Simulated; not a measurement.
# ZnCu3: a test of stability by relaxation, part 2 of 2

Aim: for ZnCu3, break the symmetry and see whether a relaxation comes back.

DFT PBEsol, scalar-relativistic, plane waves, PAW. The steps go on from the part before.

## (6) Relaxation of the disturbed structure

input.yaml reads:

```yaml
crystal:
  lattice:
    - [2.513153149, 0.0681228214, -0.0502860564]
    - [-1.1975804806, 2.4081721381, -0.0540399954]
    - [-0.1625149308, -0.2954929602, 7.6354466926]
  atoms:
    - { symbol: Zn, position: [0.6658247556, 0.3281073483, -0.0021764278] }
    - { symbol: Cu, position: [0.6679930859, 0.3383144209, 0.5028619092] }
    - { symbol: Cu, position: [0.3349693606, 0.6696586348, 0.2546865946] }
    - { symbol: Cu, position: [0.331212798, 0.663919596, 0.744627924] }
basis:
  ecutwfc: 420
kpoints:
  mp_grid: { grid: [18, 18, 4] }
hamiltonian:
  xc: pbesol
scf:
  occupations: { method: gaussian, width: 0.15 }
output:
  forces: true
  stress: true
  eigenvalues: true
relax:
  adjacent_minimum: "off"
  f_tol: 0.01
  max_steps: 80
  cell: { stress_tol: 0.1 }
```

The run is started by

```console
$ dft run input.yaml --threads 2 --pin off --max-ram 5120MiB --backend cpu --events-out ev --progress --plain --runs-dir out
```

The program printed:

```text
Warning: RAYON_NUM_THREADS=2 ignored (pool sized by the plan → 2); use --threads N
Engine: dft, aarch64-unknown-linux-gnu
Pseudopotentials: kind: paw
Pseudopotential: Zn, paw, valence charge 12, recommended cutoff 420 eV (normal), Zn.paw
Pseudopotential: Cu, paw, valence charge 19, recommended cutoff 420 eV (normal), Cu.paw
Functional definition: PBEsol
  exchange = pbesol_x
  correlation = pbesol_c
Crystal: 4 atoms, lattice volume = 46.756 Å³
Basis set: ecut = 420 eV, 931 PW (Γ), exchange–correlation on 36×36×108 points (8 copies of the dense FFT grid, shifted against one another)
Bands: 42, of which v1, the nominal top of the filled ones, is band 35 counted from 1 (34 counted from 0)
Symmetry: 1 space group operations
Space group: P1 (ITA 1), of the structure as read, at distance tolerance 3.6e-5 Å
k-points: 652 of 1296 (time reversal used)
Non-local potential: Zn, projectors of the file, l = 0: 2, l = 1: 2, l = 2: 3, l = 3: 1
Non-local potential: Cu, projectors of the file, l = 0: 3, l = 1: 2, l = 2: 3, l = 3: 1
PAW form: soft (Blöchl's): semilocal exchange-correlation on the pseudo side does not see the compensation charge
PAW frozen core: Zn, regenerated for the run's functional, and the local potential with it (the file was generated under x = pbe(κ = 0.804, μ = 0.2195149727645171), c = pbe(β = 0.06672455060314922))
PAW frozen core: Cu, regenerated for the run's functional, and the local potential with it (the file was generated under x = pbe(κ = 0.804, μ = 0.2195149727645171), c = pbe(β = 0.06672455060314922))
PAW one-centre angular grid: Zn, 590 points (default); XC on 64 Gauss nodes
PAW one-centre angular grid: Cu, 590 points (default); XC on 64 Gauss nodes
Initial density: superposition of atomic densities (neutral atoms: chi_scale 0, normalization atom), corrected by the library's trained network
Initial wavefunctions: pseudopotential atomic-orbital guess
Functional: x = pbesol(κ = 0.804, μ = 0.12345679012345678), c = pbesol(β = 0.046)
SCF iter   1: F=—  HF=-23046.941139 eV  |F-HF|=—  |Δ(HF+E_count)|=         —  Δρ=1.95e-2  dr2=9.56e-2  ethr=1.77e-3  ⟨swp⟩=5.3  Hψ=95143  notcnv=0  defer=93
preconditioner: auto → Kerker (q_TF=auto, 2.911 Å⁻¹)  [metal: Δε(μ)=0.009 eV  Ē_g=11.347 eV  σ=0.150 eV  W_gap=0.03  n_scr=18 (ndim 8)  ℏωp=36.4 eV  f_vac=0.000  D(μ)=1.11/eV (n_scr^D=4)]
SCF iter   2: F=—  HF=-23046.922051 eV  |F-HF|=—  |Δ(HF+E_count)|=   1.91e-2  Δρ=2.45e-3  dr2=2.65e-3  ethr=1.39e-4  ⟨swp⟩=2.0  Hψ=46055  notcnv=0  defer=996
SCF iter   3: F=—  HF=-23046.920993 eV  |F-HF|=—  |Δ(HF+E_count)|=   1.06e-3  Δρ=2.33e-3  dr2=2.20e-3  ethr=3.84e-6  ⟨swp⟩=2.6  Hψ=49030  notcnv=0  defer=996
SCF iter   4: F=—  HF=-23046.920345 eV  |F-HF|=—  |Δ(HF+E_count)|=   6.47e-4  Δρ=3.34e-4  dr2=1.32e-4  ethr=3.19e-6  ⟨swp⟩=2.4  Hψ=37546  notcnv=0  defer=996
SCF iter   5: F=—  HF=-23046.920385 eV  |F-HF|=—  |Δ(HF+E_count)|=   3.94e-5  Δρ=1.95e-4  dr2=4.60e-5  ethr=1.92e-7  ⟨swp⟩=2.0  Hψ=38454  notcnv=0  defer=996
SCF iter   6: F=—  HF=-23046.920367 eV  |F-HF|=—  |Δ(HF+E_count)|=   1.74e-5  Δρ=1.16e-4  dr2=9.25e-6  ethr=6.67e-8  ⟨swp⟩=2.0  Hψ=30508  notcnv=0  defer=996
SCF iter   7: F=—  HF=-23046.920366 eV  |F-HF|=—  |Δ(HF+E_count)|=   1.27e-6  Δρ=3.36e-5  dr2=1.14e-6  ethr=1.34e-8  ⟨swp⟩=2.1  Hψ=40614  notcnv=0  defer=996
SCF iter   8: F=—  HF=-23046.920366 eV  |F-HF|=—  |Δ(HF+E_count)|=   1.78e-7  Δρ=1.59e-5  dr2=1.32e-7  ethr=1.66e-9  ⟨swp⟩=2.2  Hψ=37984  notcnv=0  defer=996
SCF iter   9: F=-23046.920366 eV  HF=-23046.920366 eV  |F-HF|=5.38e-8  |Δ(HF+E_count)|=   4.84e-9  Δρ=1.07e-5  dr2=4.33e-8  ethr=1.45e-10  ⟨swp⟩=8.1  Hψ=124738  notcnv=0
SCF 1 converged in 9 iterations: F = -23046.920366 eV  dr2 = 4.33e-8
relax step   1: F+E_penalty+E_count = -23046.92036565 eV  Δ(F+E_penalty+E_count) = +0.000e0 eV  max|allowed force component| = 5.238e-1 eV/Å  Δτ_max = 0.0000 Å  P = +6.421 GPa  Ω = 46.756 Å³  (9 SCF iters, dr2 threshold 1.00e-7 eV, accepted)
Crystal: 4 atoms, lattice volume = 46.825 Å³
Initial density: handed on by an earlier stage of this run
Initial wavefunctions: those handed on with the density
iter 1 solved again at ethr=4.35e-6 eV; its pass at ethr=3.10e-3 eV (dr2=3.00e-3 eV) is discarded
SCF iter   1: F=—  HF=-23047.136192 eV  |F-HF|=—  |Δ(HF+E_count)|=         —  Δρ=3.64e-3  dr2=2.72e-3  ethr=4.35e-6  ⟨swp⟩=3.1  Hψ=155449  notcnv=0
preconditioner: auto → Kerker (q_TF=auto, 2.910 Å⁻¹)  [metal: Δε(μ)=0.005 eV  Ē_g=11.461 eV  σ=0.150 eV  W_gap=0.02  n_scr=18 (ndim 8)  ℏωp=36.4 eV  f_vac=0.000  D(μ)=1.15/eV (n_scr^D=4)]
SCF iter   2: F=—  HF=-23047.135648 eV  |F-HF|=—  |Δ(HF+E_count)|=   5.43e-4  Δρ=2.09e-3  dr2=1.07e-3  ethr=3.95e-6  ⟨swp⟩=1.0  Hψ=27384  notcnv=0
SCF iter   3: F=—  HF=-23047.135444 eV  |F-HF|=—  |Δ(HF+E_count)|=   2.04e-4  Δρ=5.41e-4  dr2=1.10e-4  ethr=1.55e-6  ⟨swp⟩=2.8  Hψ=49105  notcnv=0
SCF iter   4: F=—  HF=-23047.135417 eV  |F-HF|=—  |Δ(HF+E_count)|=   2.70e-5  Δρ=2.20e-4  dr2=1.53e-5  ethr=1.60e-7  ⟨swp⟩=2.0  Hψ=41814  notcnv=0
SCF iter   5: F=—  HF=-23047.135413 eV  |F-HF|=—  |Δ(HF+E_count)|=   3.77e-6  Δρ=7.60e-5  dr2=2.37e-6  ethr=2.22e-8  ⟨swp⟩=2.0  Hψ=42610  notcnv=0
SCF iter   6: F=-23047.135412 eV  HF=-23047.135412 eV  |F-HF|=5.17e-7  |Δ(HF+E_count)|=   7.92e-7  Δρ=3.27e-5  dr2=2.91e-7  ethr=5.80e-10  ⟨swp⟩=5.2  Hψ=152475  notcnv=0
SCF 2 converged in 6 iterations: F = -23047.135412 eV  dr2 = 2.91e-7
relax step   2: F+E_penalty+E_count = -23047.13541164 eV  Δ(F+E_penalty+E_count) = -2.150e-1 eV  max|allowed force component| = 3.042e-1 eV/Å  Δτ_max = 0.0087 Å  P = +3.782 GPa  Ω = 46.825 Å³  energy of the carried Pulay correction = -5.521e-5 eV  (6 SCF iters, dr2 threshold 4.00e-7 eV, accepted)
Crystal: 4 atoms, lattice volume = 46.554 Å³
Basis set: ecut = 420 eV, 927 PW (Γ), exchange–correlation on 36×36×108 points (8 copies of the dense FFT grid, shifted against one another)
iter 1 solved again at ethr=1.38e-5 eV; its pass at ethr=3.10e-3 eV (dr2=9.51e-3 eV) is discarded
SCF iter   1: F=—  HF=-23047.309589 eV  |F-HF|=—  |Δ(HF+E_count)|=         —  Δρ=6.33e-3  dr2=9.46e-3  ethr=1.38e-5  ⟨swp⟩=3.0  Hψ=180388  notcnv=0
preconditioner: auto → Kerker (q_TF=auto, 2.913 Å⁻¹)  [metal: Δε(μ)=0.002 eV  Ē_g=11.573 eV  σ=0.150 eV  W_gap=0.01  n_scr=18 (ndim 8)  ℏωp=36.5 eV  f_vac=0.000  D(μ)=1.07/eV (n_scr^D=4)]
SCF iter   2: F=—  HF=-23047.307756 eV  |F-HF|=—  |Δ(HF+E_count)|=   1.83e-3  Δρ=3.04e-3  dr2=2.31e-3  ethr=1.37e-5  ⟨swp⟩=2.4  Hψ=42395  notcnv=0
SCF iter   3: F=—  HF=-23047.307297 eV  |F-HF|=—  |Δ(HF+E_count)|=   4.59e-4  Δρ=1.29e-3  dr2=7.33e-4  ethr=3.34e-6  ⟨swp⟩=2.6  Hψ=45074  notcnv=0
SCF iter   4: F=—  HF=-23047.307187 eV  |F-HF|=—  |Δ(HF+E_count)|=   1.11e-4  Δρ=3.37e-4  dr2=7.56e-5  ethr=1.06e-6  ⟨swp⟩=2.7  Hψ=46208  notcnv=0
SCF iter   5: F=—  HF=-23047.307188 eV  |F-HF|=—  |Δ(HF+E_count)|=   1.64e-6  Δρ=1.39e-4  dr2=7.21e-6  ethr=1.09e-7  ⟨swp⟩=2.6  Hψ=49221  notcnv=0
SCF iter   6: F=—  HF=-23047.307186 eV  |F-HF|=—  |Δ(HF+E_count)|=   2.75e-6  Δρ=5.58e-5  dr2=3.06e-6  ethr=1.05e-8  ⟨swp⟩=3.0  Hψ=46639  notcnv=0
SCF iter   7: F=—  HF=-23047.307185 eV  |F-HF|=—  |Δ(HF+E_count)|=   2.38e-7  Δρ=2.46e-5  dr2=1.13e-6  ethr=4.44e-9  ⟨swp⟩=2.1  Hψ=33445  notcnv=0
SCF iter   8: F=-23047.307185 eV  HF=-23047.307185 eV  |F-HF|=1.98e-7  |Δ(HF+E_count)|=   9.77e-8  Δρ=1.13e-5  dr2=1.48e-7  ethr=5.80e-10  ⟨swp⟩=5.5  Hψ=146072  notcnv=0
SCF 3 converged in 8 iterations: F = -23047.307185 eV  dr2 = 1.48e-7
relax step   3: F+E_penalty+E_count = -23047.30718507 eV  Δ(F+E_penalty+E_count) = -1.718e-1 eV  max|allowed force component| = 1.064e-1 eV/Å  Δτ_max = 0.0114 Å  P = +2.544 GPa  Ω = 46.554 Å³  energy of the carried Pulay correction = +1.639e-4 eV  (8 SCF iters, dr2 threshold 4.00e-7 eV, accepted)
[... 14 lines left out ...]
relax step   4: F+E_penalty+E_count = -23047.29983208 eV  Δ(F+E_penalty+E_count) = +7.353e-3 eV  max|allowed force component| = 9.221e-3 eV/Å  Δτ_max = 0.0177 Å  P = -5.031 GPa  Ω = 48.915 Å³  energy of the carried Pulay correction = -1.707e-3 eV  (9 SCF iters, dr2 threshold 4.00e-7 eV, rejected (line search))
[... 17 lines left out ...]
relax step   5: F+E_penalty+E_count = -23047.32843279 eV  Δ(F+E_penalty+E_count) = -2.125e-2 eV  max|allowed force component| = 1.397e-2 eV/Å  Δτ_max = 0.0096 Å  P = +0.439 GPa  Ω = 47.086 Å³  energy of the carried Pulay correction = -2.660e-4 eV  (12 SCF iters, accepted)
[... 11 lines left out ...]
relax step   6: F+E_penalty+E_count = -23047.32968798 eV  Δ(F+E_penalty+E_count) = -1.255e-3 eV  max|allowed force component| = 1.093e-3 eV/Å  Δτ_max = 0.0118 Å  P = +0.001 GPa  Ω = 47.208 Å³  energy of the carried Pulay correction = -3.632e-4 eV  (6 SCF iters, dr2 threshold 4.00e-7 eV, accepted)
[... 12 lines left out ...]
relax step   7: F+E_penalty+E_count = -23047.32980324 eV  Δ(F+E_penalty+E_count) = -1.153e-4 eV  max|allowed force component| = 3.036e-4 eV/Å  Δτ_max = 0.0035 Å  P = -0.002 GPa  Ω = 47.207 Å³  energy of the carried Pulay correction = -3.625e-4 eV  (6 SCF iters, dr2 threshold 6.50e-8 eV, accepted)
[... 13 lines left out ...]
relax step   8: F+E_penalty+E_count = -23047.33288675 eV  Δ(F+E_penalty+E_count) = -3.084e-3 eV  max|allowed force component| = 3.341e-4 eV/Å  Δτ_max = 0.0000 Å  P = +0.160 GPa  Ω = 47.207 Å³  stress off target by 4.57e-1 GPa  SCF on the basis re-selected at this cell (its energy is not comparable with the rows above)  (9 SCF iters)
[... 13 lines left out ...]
relax step   9: F+E_penalty+E_count = -23047.33304605 eV  Δ(F+E_penalty+E_count) = -1.593e-4 eV  max|allowed force component| = 3.515e-3 eV/Å  Δτ_max = 0.0022 Å  P = +0.011 GPa  Ω = 47.253 Å³  energy of the carried Pulay correction = -3.751e-5 eV  (6 SCF iters, dr2 threshold 4.00e-7 eV, accepted)
iter 1 solved again at ethr=5.72e-8 eV; its pass at ethr=3.10e-3 eV (dr2=3.95e-5 eV) is discarded
SCF iter   1: F=—  HF=-23047.333085 eV  |F-HF|=—  |Δ(HF+E_count)|=         —  Δρ=4.22e-5  dr2=4.10e-8  ethr=5.72e-8  ⟨swp⟩=3.1  Hψ=170688  notcnv=0
preconditioner: auto → Kerker (q_TF=auto, 2.906 Å⁻¹)  [metal: Δε(μ)=0.001 eV  Ē_g=11.478 eV  σ=0.150 eV  W_gap=0.00  n_scr=12 (ndim 8)  ℏωp=36.2 eV  f_vac=0.000  D(μ)=1.52/eV (n_scr^D=6)]
SCF iter   2: F=—  HF=-23047.333081 eV  |F-HF|=—  |Δ(HF+E_count)|=   4.28e-6  Δρ=2.16e-5  dr2=1.37e-8  ethr=5.94e-11  ⟨swp⟩=2.2  Hψ=50511  notcnv=0
SCF iter   3: F=—  HF=-23047.333081 eV  |F-HF|=—  |Δ(HF+E_count)|=   3.33e-8  Δρ=3.44e-6  dr2=4.98e-9  ethr=1.99e-11  ⟨swp⟩=2.1  Hψ=38758  notcnv=0
SCF iter   4: F=—  HF=-23047.333081 eV  |F-HF|=—  |Δ(HF+E_count)|=  7.39e-10  Δρ=1.48e-6  dr2=9.88e-10  ethr=7.22e-12  ⟨swp⟩=3.0  Hψ=45198  notcnv=0
iter 5 did not close the SCF: its close was put off for the readings that it lacked (scf_convergence_deferred on its scf_iter line)
SCF iter   5: F=-23047.333081 eV  HF=-23047.333081 eV  |F-HF|=1.64e-10  |Δ(HF+E_count)|=  1.31e-10  Δρ=3.71e-7  dr2=1.49e-10  ethr=1.43e-12  ⟨swp⟩=2.0  Hψ=41190  notcnv=0
SCF iter   6: F=-23047.333081 eV  HF=-23047.333081 eV  |F-HF|=1.35e-10  |Δ(HF+E_count)|=  7.28e-12  Δρ=3.57e-7  dr2=7.83e-11  ethr=1.00e-12  ⟨swp⟩=3.1  Hψ=100711  notcnv=0
SCF 10 converged in 6 iterations: F = -23047.333081 eV  dr2 = 7.83e-11
relax step  10: F+E_penalty+E_count = -23047.33308097 eV  Δ(F+E_penalty+E_count) = -3.493e-5 eV  max|allowed force component| = 3.500e-3 eV/Å  Δτ_max = 0.0000 Å  P = +0.009 GPa  Ω = 47.253 Å³  stress off target by 6.91e-2 GPa  SCF on the basis re-selected at this cell (its energy is not comparable with the rows above)  (6 SCF iters)
basis re-selected at this cell: Δ(F+E_penalty+E_count) = -3.493e-5 eV, ΔP = -0.002 GPa vs the last step (what re-selecting the basis moved, of the pressure what is left beyond the Pulay correction that the steps carried, after the strain that the cell walked since its last selection, with what the two solves' SCF thresholds leave and, on support functions, any second-order correction that the steps lacked; it is no measure of the basis error at this ecutwfc). This SCF's stress stands 6.91e-2 GPa from its target on what of the cell is left free (relax.cell.stress_tol is 1.00e-1 GPa) and its largest allowed force component is 3.50e-3 eV/Å (relax.f_tol is 1.00e-2 eV/Å): within both
SCF converged after 6 iterations
Free energy (F): -23047.333081 eV
Harris-Foulkes:  -23047.333081 eV  (|F-HF|=1.35e-10)
Internal energy: -23047.316009 eV  (E = F + TS)
E sigma→0 (E₀):  -23047.324545 eV
Entropy (-TS):   -0.017072 eV (-4.268 meV/atom)
Fermi energy:    16.217649 eV
--- Per-component energies (eV) ---
  E_band       = -1005.655433
  E_kinetic    = 1034.000989
  E_local      = -14474.292897  (includes V_loc(G=0)·N_el)
  E_nonlocal   = 1784.692065
  E_hartree    = 6393.815534
  E_xc         = -405.361199
  E_vxc        = -402.059458  (∫ρ·V_xc dr)
  E_paw        = -6664.770638  (= ΣΔE_a)
  E_vpaw       = -1735.627514  (= ΣTr[D̂ρ^β])
  E_aug_tail   = 0.000393  (compensation charges beyond the density's cutoff)
  E_ewald      = -10716.816217
  E_core_change = 1.415961  (= ΣΔE_core)
  E_smearing   = -0.017072  (= −TS)
  E_closure    = 0.000000  (closes the sum)
  Σ components = -23047.333081   (vs F -23047.333081, Δ=0.00e0)
--- Forces (eV/Å), atoms counted from 1 ---
  atom   1  Zn    -0.00022505     0.00023313    -0.00010406
  atom   2  Cu    -0.00023448     0.00023151    -0.00010120
  atom   3  Cu     0.00036233    -0.00013828     0.00349964
  atom   4  Cu     0.00009720    -0.00032635    -0.00329436
  max |Σ_I F_I| component: 1.37e-8 eV/Å
--- Stress (GPa, compression-positive) ---
       -0.014631      -0.002254       0.017945
       -0.002254      -0.022397       0.011732
        0.017945       0.011732       0.063886
  P = ⅓ Tr σ = 0.0090 GPa (0.090 kbar)
--- Band table (eV; the first three rows and the last of 652) ---
  k-point 0: bands = ["-96.2721", "-96.2720", "-96.0445", "-53.8318", "-53.8239", "-53.7379", "-53.7379", "-53.7377", "-53.7377", "-53.5771", "-53.5160", "-53.5160", "5.5928", "7.4811", "8.4168", "8.4188", "8.4659", "8.7145", "9.0180", "9.0185", "11.3049", "12.5904", "13.0657", "13.0681", "13.0929", "13.0996", "13.1027", "13.2739", "13.2756", "13.7187", "13.7207", "14.0208", "14.0220", "14.3665", "14.3671", "14.5497", "18.9781", "27.9983", "28.0508", "35.9956", "36.0099", "36.3578"]
  k-point 1: bands = ["-96.2721", "-96.2720", "-96.0445", "-53.8319", "-53.8238", "-53.7379", "-53.7379", "-53.7377", "-53.7377", "-53.5771", "-53.5160", "-53.5160", "5.6607", "7.3088", "7.9798", "8.4168", "8.4188", "9.0180", "9.0185", "9.5925", "11.1961", "12.6322", "13.0595", "13.0620", "13.0968", "13.1097", "13.1127", "13.2725", "13.2743", "13.7120", "13.7140", "13.9299", "14.0241", "14.0252", "14.3675", "14.3680", "20.0036", "25.0718", "31.2006", "36.0460", "36.0600", "36.3448"]
  k-point 2: bands = ["-96.2721", "-96.2719", "-96.0445", "-53.8319", "-53.8238", "-53.7379", "-53.7379", "-53.7377", "-53.7377", "-53.5771", "-53.5160", "-53.5160", "5.7430", "7.0893", "7.8668", "8.4168", "8.4188", "9.0179", "9.0184", "10.3582", "10.8859", "12.7342", "13.0554", "13.0578", "13.1178", "13.1208", "13.1548", "13.2582", "13.2713", "13.2730", "13.7053", "13.7074", "14.0272", "14.0283", "14.3685", "14.3690", "21.7161", "22.8867", "34.2774", "34.7946", "36.1027", "36.1163"]
  k-point 651: bands = ["-96.2633", "-96.2632", "-96.0360", "-53.8194", "-53.8176", "-53.8160", "-53.8146", "-53.7582", "-53.7576", "-53.5919", "-53.5724", "-53.5357", "7.5214", "7.9426", "8.6595", "8.8402", "9.3555", "11.2462", "11.3135", "11.5407", "11.8221", "12.1321", "12.3438", "13.1449", "13.3588", "13.3868", "13.6439", "13.8455", "14.2903", "14.4216", "14.4593", "14.6612", "14.6632", "15.7225", "15.9159", "17.3221", "20.1880", "20.7397", "21.8358", "21.8545", "28.1542", "28.8625"]
--- Relaxed structure (8 steps of the walk, 7 accepted, 2 SCFs on fresh bases) ---
  F+E_penalty+E_count = -23047.33308097 eV   max|allowed force component| = 3.500e-3 eV/Å   (the final SCF, on the basis selected at the relaxed cell)
  cell:  # Å, volume = 47.2527 Å³
    - [2.566700105852958, 0.00028896702360709284, -0.0007917675190192985]
    - [-1.2830717380785654, 2.2233878870245256, -2.0803760312188002e-5]
    - [-0.002700005894833407, -0.0018444202385211605, 8.279567555534967]
  atoms:
    - { symbol: Zn, position: [0.6666985838273471, 0.3331631905774464, 9.757872017069334e-7] }
    - { symbol: Cu, position: [0.6667003825729423, 0.33316043129393647, 0.5000006739400514] }
    - { symbol: Cu, position: [0.33320715888477354, 0.666785896435629, 0.2543822132715251] }
    - { symbol: Cu, position: [0.3333938748149375, 0.6668904816929886, 0.7456161370012219] }
```

Run time: 13 min. Hardware: 2 threads of Arm Neoverse V1, shared host; peak memory 1.2 GiB.

The steps of the relaxation:

| step | E - E(step 1) (eV/cell) | largest force component (eV/Å) | pressure (GPa) | volume (Å³) |
| --- | --- | --- | --- | --- |
| 1 | 0.0000 | 0.5238 | 6.42 | 46.76 |
| 2 | -0.2150 | 0.3042 | 3.78 | 46.82 |
| 3 | -0.3868 | 0.1064 | 2.54 | 46.55 |
| 4 | -0.3795 | 0.0092 | -5.03 | 48.92 |
| 5 | -0.4081 | 0.0140 | 0.44 | 47.09 |
| 6 | -0.4093 | 0.0011 | 0.00 | 47.21 |
| 7 | -0.4094 | 0.0003 | 0.00 | 47.21 |
| 8 | -0.4125 | 0.0003 | 0.16 | 47.21 |
| 9 | -0.4127 | 0.0035 | 0.01 | 47.25 |
| 10 | -0.4127 | 0.0035 | 0.01 | 47.25 |

Step 1 is the start. Steps 8, 10 each repeat the geometry before them on a plane-wave basis chosen anew, so the energy can jump there without any move. Step 4 was tried and not accepted.

|  | before | after | change |
| --- | --- | --- | --- |
| a (Å) | 2.515 | 2.567 | +2.1 % |
| b (Å) | 2.690 | 2.567 | -4.6 % |
| c (Å) | 7.643 | 8.280 | +8.3 % |
| α (°) | 92.59 | 90.00 | -2.8 % |
| β (°) | 92.42 | 90.04 | -2.6 % |
| γ (°) | 114.85 | 119.98 | +4.5 % |
| volume (Å³/atom) | 11.69 | 11.81 | +1.1 % |
| shortest distance (Å) | 2.308 | 2.516 | +9.0 % |
| space group (0.01 Å) | P1 | P-6m2 | changed |

## (7) Summary of results

What follows sums up all 2 parts. 

| quantity | value |
| --- | --- |
| cost of the disturbance | 103.2 meV/atom |
| end of the relaxation, from the reference | -0.0 meV/atom |
| final space group | P-6m2 (tolerance 0.05 Å; reference P-6m2) |
| volume change | +0.01 % |
| step 5, run with mp_grid.grid [14, 14, 3] (against step 4) | +1.8 meV/atom |

The relaxation returns to the undisturbed structure, within 1.5 meV/atom: a sign of a true local minimum against this disturbance.
